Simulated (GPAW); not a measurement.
Crystal: IrPt3.

```
Pt Ir
1.0
     3.95125    0.00000    0.00000
     0.00000    3.95125    0.00000
     0.00000    0.00000    3.95125
Pt Ir
3 1
Direct
  0.50000 0.50000 0.00000
  0.50000 0.00000 0.50000
  0.00000 0.50000 0.50000
  0.00000 0.00000 0.00000
```

The cell comes from a database or a generator and needn't be the stable form of this composition.

| Item | Value |
| --- | --- |
| Program | GPAW 26.7.0 |
| Task | relaxation of cell and atoms |
| Functional | PBEsol |
| Dispersion | D3 |
| Potentials or basis | PAW data sets generated in the run's folder for this functional |
| Cutoff | 600 eV |
| Basis | pw |
| k mesh | 6 × 6 × 6 |
| Occupations | fermi-dirac, width 0.05 eV |
| Spin | no spin polarisation |

At the start: pressure -19.1 GPa; volume 15.42 Å³/atom.

Problem. Where does the relaxation end?

Solution. Over 4 steps the energy falls by 66.9 meV/atom and the volume is 14.39 Å³/atom (-6.7 %); space group Pm-3m (No. 221, to 0.05 Å).

Step by step:
```
step  energy change (eV)  largest force (eV/Å)  pressure (GPa)  volume (Å³)
   1              0.0000                0.0000          -19.13        61.69
   2             -0.1269                0.0000          -14.47        60.48
   3             -0.2650                0.0000            2.18        57.16
   4             -0.2676                0.0000           -0.18        57.56
```

Final structure:
```yaml
crystal:
  lattice:
    - [3.86114, 0.00000, 0.00000]
    - [0.00000, 3.86114, 0.00000]
    - [0.00000, 0.00000, 3.86114]
  atoms:
    - { symbol: Pt, position: [0.50000, 0.50000, 0.00000] }
    - { symbol: Pt, position: [0.50000, 0.00000, 0.50000] }
    - { symbol: Pt, position: [0.00000, 0.50000, 0.50000] }
    - { symbol: Ir, position: [0.00000, 0.00000, 0.00000] }
```

Caveat: the real-space grid changes only in steps as the cell moves; pairwise dispersion overbinds metals, which lowers pressure and volume.

Time and hardware: the PBEsol+D3 cell relaxation behind this (4 atoms in its input) took 78 s of wall time on one thread of AMD EPYC 9R45 (Zen 5). The host was shared with other jobs, which can slow a run.
